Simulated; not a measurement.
# Os: energy and stress against strain

Aim: for Os, strain the cell along the Voigt pattern (1, 1, 0, 0, 0, 0).

Computed with an electronic-structure code (DFT PBEsol, scalar-relativistic, plane waves, PAW, unless a step's input says otherwise).

### 1 The starting structure

Symmetry: Fm-3m, No. 225, cubic system. Conventional cell: a = 3.890 Å, b = 3.890 Å, c = 3.890 Å, α = 90.00°, β = 90.00°, γ = 90.00°. Around Os (site symmetry m-3m) lie 12 Os at 2.75 Å.

Structure file:

```cif
data_structure
_symmetry_space_group_name_H-M 'Fm-3m'
_symmetry_Int_Tables_number 225
_cell_length_a 3.8900
_cell_length_b 3.8900
_cell_length_c 3.8900
_cell_angle_alpha 90.000
_cell_angle_beta 90.000
_cell_angle_gamma 90.000
_cell_volume 58.86
loop_
_atom_site_label
_atom_site_type_symbol
_atom_site_symmetry_multiplicity
_atom_site_Wyckoff_symbol
_atom_site_fract_x
_atom_site_fract_y
_atom_site_fract_z
_atom_site_occupancy
Os1 Os 4 a 0.00000 0.00000 0.00000 1
```

The cell is taken as given, not relaxed at this level.

### 2 The reference cell

Reference values: F = -11250.8677 eV; pressure -20.08 GPa; largest force 0.000 eV/Å; gap on the mesh none (metal). It was computed beforehand with the settings of the runs below.

### 3 The scan: energy and stress against strain

The cell is strained by ε times the Voigt pattern (1, 1, 0, 0, 0, 0) (xx, yy, zz, yz, xz, xy; engineering shear), with fractional coordinates fixed (clamped ions). The stress on the pattern is the sum of the stress components weighted by it, tension positive.

### 4 Point ε = -0.1500

Contents of input.yaml:

```yaml
crystal:
  lattice:
    - [0.0, 1.65325, 1.945]
    - [1.65325, 0.0, 1.945]
    - [1.65325, 1.65325, 0.0]
  atoms:
    - { symbol: Os, position: [0.0, 0.0, 0.0] }
basis:
  ecutwfc: 420
kpoints:
  mp_grid: { grid: [20, 20, 20] }
hamiltonian:
  xc: pbesol
scf:
  occupations: { method: gaussian, width: 0.15 }
output:
  forces: true
  stress: true
  eigenvalues: true
  write_density: true
  write_potential: true
  elf: true
  volumetric_format: npy
```

Command:

```bash
$ dft run input.yaml --threads 1 --pin off --max-ram 2560MiB --backend cpu --events-out ev --progress --plain --runs-dir out
```

Output (excerpt; [...] marks lines left out):

```text
Warning: RAYON_NUM_THREADS=1 ignored (pool sized by the plan → 1); use --threads N
[...]
Pseudopotentials: kind: paw
Pseudopotential: Os, paw, valence charge 16, recommended cutoff 420 eV (normal), Os.paw
Functional definition: PBEsol
[...]
Crystal: 1 atoms, lattice volume = 10.632 Å³
Basis set: ecut = 420 eV, 203 PW (Γ), exchange–correlation on 36×36×32 points (8 copies of the dense FFT grid, shifted against one another)
Bands: 12, of which v1, the nominal top of the filled ones, is band 8 counted from 1 (7 counted from 0)
Symmetry: 16 space group operations
Space group: I4/mmm (ITA 139), of the structure as read, at distance tolerance 2.2e-5 Å
k-points: 641 of 8000
[...]
SCF iter   1: F=—  HF=-11248.715325 eV  |F-HF|=—  |Δ(HF+E_count)|=         —  Δρ=1.61e-2  dr2=1.78e-2  ethr=1.77e-3  ⟨swp⟩=5.0  Hψ=39240  notcnv=0
[...]
SCF iter   6: F=-11248.706465 eV  HF=-11248.706465 eV  |F-HF|=2.78e-10  |Δ(HF+E_count)|=   2.58e-9  Δρ=2.27e-6  dr2=3.35e-10  ethr=1.11e-10  ⟨swp⟩=5.0  Hψ=38184  notcnv=0
[...]
SCF converged after 6 iterations
Free energy (F): -11248.706465 eV
[...]
E sigma→0 (E₀):  -11248.702307 eV
Entropy (-TS):   -0.008315 eV (-8.315 meV/atom)
Fermi energy:    35.441934 eV
[...]
--- Forces (eV/Å), atoms counted from 1 ---
  atom   1  Os     0.00000000     0.00000000    -0.00000000
[...]
--- Stress (GPa, compression-positive) ---
      272.467368       0.000000      -0.000000
        0.000000     272.467368      -0.000000
       -0.000000      -0.000000     129.993674
  P = ⅓ Tr σ = 224.9761 GPa (2249.761 kbar)
--- Band table (eV; the first three rows and the last of 641) ---
  k-point 0: bands = ["-51.6086", "-10.0297", "-9.7227", "-9.7227", "22.1504", "28.8280", "32.3047", "32.3047", "32.6513", "37.8302", "48.4305", "51.0842"]
[...]
```

Run time: 8.7 s. Hardware: 1 thread of Arm Neoverse V1, shared host; peak memory 0.36 GiB.

The maps below are laid out on this run's own conventional cell (a, b, c = 2.338, 2.338, 3.890 Å).

Density in a lattice plane of the grid's cell (edges 2.34 and 3.89 Å, at 0.000 of the third edge), which holds Os.

Ten even steps from '0' (0.35 e/Å³) to '9' (8.03 e/Å³):
```
99863100013689
98642100012468
55321000001235
22110000000112
00000000000000
00000000000000
00000000000000
00000000000000
00000000000000
00000000000000
00000000000000
00000000000000
00000000000000
00000000000000
00000000000000
22110000000112
55321000001235
98642100012468
99863100013689
99974200024799
```
Columns run along the first of these edges and rows up along the second, over one cell in 14 and 20 even steps from the bottom left corner. Atoms in the plane (fractional): Os at (0.00, 0.00).

ELF in the same plane.

Ten even steps from ' ' (0.22) to '@' (0.70):
```
==**%%@@##==::::::==##@@%%**
@@@@@@%%++::..::..::++%%@@@@
@@@@%%++::....::....::++%%@@
**++--::....::--::....::--++
..........::------::........
    ..::--------------::..  
....::::--::::::::::--::::..
  ....::::::::::::::::::....
    ....::::::::::::::....  
    ....::::::::::::::....  
    ....::::::::::::::....  
  ....::::::::::::::::::....
....::::--::::::::::--::::..
    ..::--------------::..  
..........::------::........
**++--::....::--::....::--++
@@@@%%++::....::....::++%%@@
@@@@@@%%++::..::..::++%%@@@@
==**%%@@##==::::::==##@@%%**
  --##@@%%++::::::++%%@@##--
```
Columns run along the first of these edges and rows up along the second, over one cell in 14 and 20 even steps from the bottom left corner. Atoms in the plane (fractional): Os at (0.00, 0.00).

Both are smooth fields of the valence electrons: close to the nuclei they are not physical.

### 5 Point ε = 0.1125

Contents of input.yaml:

```yaml
crystal:
  lattice:
    - [0.0, 2.1638125, 1.945]
    - [2.1638125, 0.0, 1.945]
    - [2.1638125, 2.1638125, 0.0]
  atoms:
    - { symbol: Os, position: [0.0, 0.0, 0.0] }
basis:
  ecutwfc: 420
kpoints:
  mp_grid: { grid: [20, 20, 20] }
hamiltonian:
  xc: pbesol
scf:
  occupations: { method: gaussian, width: 0.15 }
output:
  forces: true
  stress: true
  eigenvalues: true
```

Command:

```bash
$ dft run input.yaml --threads 1 --pin off --max-ram 2560MiB --backend cpu --events-out ev --progress --plain --runs-dir out
```

Output (excerpt; [...] marks lines left out):

```text
Warning: RAYON_NUM_THREADS=1 ignored (pool sized by the plan → 1); use --threads N
[...]
[... 3 set-up lines as earlier in the session ...]
[...]
Crystal: 1 atoms, lattice volume = 18.213 Å³
Basis set: ecut = 420 eV, 363 PW (Γ), exchange–correlation on 40×40×48 points (8 copies of the dense FFT grid, shifted against one another)
Bands: 12, of which v1, the nominal top of the filled ones, is band 8 counted from 1 (7 counted from 0)
[... 1 set-up line as earlier in the session ...]
Space group: I4/mmm (ITA 139), of the structure as read, at distance tolerance 2.6e-5 Å
k-points: 641 of 8000
[...]
SCF iter   1: F=—  HF=-11249.816303 eV  |F-HF|=—  |Δ(HF+E_count)|=         —  Δρ=8.67e-3  dr2=8.85e-3  ethr=1.77e-3  ⟨swp⟩=5.0  Hψ=39101  notcnv=0
[...]
SCF iter   6: F=-11249.813569 eV  HF=-11249.813569 eV  |F-HF|=4.00e-11  |Δ(HF+E_count)|=   1.44e-8  Δρ=2.10e-6  dr2=3.57e-10  ethr=1.33e-10  ⟨swp⟩=2.2  Hψ=23997  notcnv=0
[...]
SCF converged after 6 iterations
Free energy (F): -11249.813569 eV
[...]
E sigma→0 (E₀):  -11249.806594 eV
Entropy (-TS):   -0.013950 eV (-13.950 meV/atom)
Fermi energy:    18.512572 eV
[...]
--- Forces (eV/Å), atoms counted from 1 ---
  atom   1  Os     0.00000000     0.00000000     0.00000000
[...]
--- Stress (GPa, compression-positive) ---
      -64.456211       0.000000       0.000000
        0.000000     -64.456211       0.000000
        0.000000       0.000000     -44.237109
  P = ⅓ Tr σ = -57.7165 GPa (-577.165 kbar)
--- Band table (eV; the first three rows and the last of 641) ---
  k-point 0: bands = ["-67.7305", "-26.8345", "-26.8345", "-26.8113", "9.7923", "16.1636", "16.1636", "17.1664", "17.7843", "18.9992", "32.1682", "35.5240"]
[...]
```

Wall time 8.7 s (1 thread of Arm Neoverse V1, shared host); peak memory 0.39 GiB.

### 6 ε = -0.0750

Changes to input.yaml since step 5:

```diff
@@ -2,5 +2,5 @@
   lattice:
-    - [0.0, 2.1638125, 1.945]
-    - [2.1638125, 0.0, 1.945]
-    - [2.1638125, 2.1638125, 0.0]
+    - [0.0, 1.799125, 1.945]
+    - [1.799125, 0.0, 1.945]
+    - [1.799125, 1.799125, 0.0]
   atoms:
```

Command:

```bash
$ dft run input.yaml --threads 1 --pin off --max-ram 2560MiB --backend cpu --events-out ev --progress --plain --runs-dir out
```

Output (excerpt; [...] marks lines left out):

```text
[...]
SCF converged after 6 iterations
Free energy (F): -11250.629146 eV
[...]
E sigma→0 (E₀):  -11250.625048 eV
Entropy (-TS):   -0.008197 eV (-8.197 meV/atom)
Fermi energy:    29.178223 eV
[...]
--- Forces (eV/Å), atoms counted from 1 ---
  atom   1  Os     0.00000000     0.00000000    -0.00000000
[...]
--- Stress (GPa, compression-positive) ---
       70.306241       0.000000      -0.000000
        0.000000      70.306241      -0.000000
       -0.000000      -0.000000      29.411402
  P = ⅓ Tr σ = 56.6746 GPa (566.746 kbar)
--- Band table (eV; the first three rows and the last of 641) ---
  k-point 0: bands = ["-57.4465", "-16.1868", "-16.1183", "-16.1183", "17.3620", "24.8002", "26.1292", "26.1292", "28.2534", "30.1217", "42.3427", "46.6732"]
[...]
```

It took 6.7 s on 1 thread of Arm Neoverse V1, shared host; peak memory 0.36 GiB.

### 7 Point ε = 0.0375

Changes to input.yaml since step 6:

```diff
@@ -2,5 +2,5 @@
   lattice:
-    - [0.0, 1.799125, 1.945]
-    - [1.799125, 0.0, 1.945]
-    - [1.799125, 1.799125, 0.0]
+    - [0.0, 2.0179375, 1.945]
+    - [2.0179375, 0.0, 1.945]
+    - [2.0179375, 2.0179375, 0.0]
   atoms:
```

Command:

```bash
$ dft run input.yaml --threads 1 --pin off --max-ram 2560MiB --backend cpu --events-out ev --progress --plain --runs-dir out
```

Output (excerpt; [...] marks lines left out):

```text
Warning: RAYON_NUM_THREADS=1 ignored (pool sized by the plan → 1); use --threads N
[...]
[... 3 set-up lines as earlier in the session ...]
[...]
Crystal: 1 atoms, lattice volume = 15.840 Å³
Basis set: ecut = 420 eV, 323 PW (Γ), exchange–correlation on 40×40×40 points (8 copies of the dense FFT grid, shifted against one another)
Bands: 12, of which v1, the nominal top of the filled ones, is band 8 counted from 1 (7 counted from 0)
[... 1 set-up line as earlier in the session ...]
Space group: I4/mmm (ITA 139), of the structure as read, at distance tolerance 2.5e-5 Å
k-points: 641 of 8000
[...]
SCF iter   1: F=—  HF=-11250.642175 eV  |F-HF|=—  |Δ(HF+E_count)|=         —  Δρ=7.27e-3  dr2=3.42e-3  ethr=1.77e-3  ⟨swp⟩=5.0  Hψ=38797  notcnv=0
[...]
SCF iter   6: F=-11250.641064 eV  HF=-11250.641064 eV  |F-HF|=5.29e-10  |Δ(HF+E_count)|=   1.49e-8  Δρ=5.09e-6  dr2=1.97e-9  ethr=2.78e-10  ⟨swp⟩=2.3  Hψ=25301  notcnv=0
[...]
SCF converged after 6 iterations
Free energy (F): -11250.641064 eV
[...]
E sigma→0 (E₀):  -11250.635031 eV
Entropy (-TS):   -0.012065 eV (-12.065 meV/atom)
Fermi energy:    22.110029 eV
[...]
--- Forces (eV/Å), atoms counted from 1 ---
  atom   1  Os     0.00000000     0.00000000     0.00000000
[...]
--- Stress (GPa, compression-positive) ---
      -42.748661       0.000000       0.000000
        0.000000     -42.748661       0.000000
        0.000000       0.000000     -33.264521
  P = ⅓ Tr σ = -39.5873 GPa (-395.873 kbar)
--- Band table (eV; the first three rows and the last of 641) ---
  k-point 0: bands = ["-64.2487", "-23.2503", "-23.2503", "-23.2429", "12.2735", "19.4371", "19.4371", "19.8800", "21.8263", "22.3879", "35.5764", "40.2389"]
[...]
```

Run time: 7.3 s. Hardware: 1 thread of Arm Neoverse V1, shared host; peak memory 0.38 GiB.

### 8 At ε = 0.1500

Changes to input.yaml since step 7:

```diff
@@ -2,5 +2,5 @@
   lattice:
-    - [0.0, 2.0179375, 1.945]
-    - [2.0179375, 0.0, 1.945]
-    - [2.0179375, 2.0179375, 0.0]
+    - [0.0, 2.23675, 1.945]
+    - [2.23675, 0.0, 1.945]
+    - [2.23675, 2.23675, 0.0]
   atoms:
```

Command:

```bash
$ dft run input.yaml --threads 1 --pin off --max-ram 2560MiB --backend cpu --events-out ev --progress --plain --runs-dir out
```

Output (excerpt; [...] marks lines left out):

```text
[...]
SCF converged after 6 iterations
Free energy (F): -11249.296400 eV
[...]
E sigma→0 (E₀):  -11249.288382 eV
Entropy (-TS):   -0.016036 eV (-16.036 meV/atom)
Fermi energy:    16.976867 eV
[...]
--- Forces (eV/Å), atoms counted from 1 ---
  atom   1  Os     0.00000000    -0.00000000     0.00000000
[...]
--- Stress (GPa, compression-positive) ---
      -67.644908       0.000000      -0.000000
        0.000000     -67.644908      -0.000000
       -0.000000      -0.000000     -45.880418
  P = ⅓ Tr σ = -60.3901 GPa (-603.901 kbar)
--- Band table (eV; the first three rows and the last of 641) ---
  k-point 0: bands = ["-69.2166", "-28.3564", "-28.3564", "-28.3302", "8.7471", "14.7878", "14.7878", "15.9495", "16.0944", "17.4663", "30.7103", "33.5079"]
[...]
```

Wall time 8.4 s (1 thread of Arm Neoverse V1, shared host); peak memory 0.4 GiB.

[end of part 1 of 2]
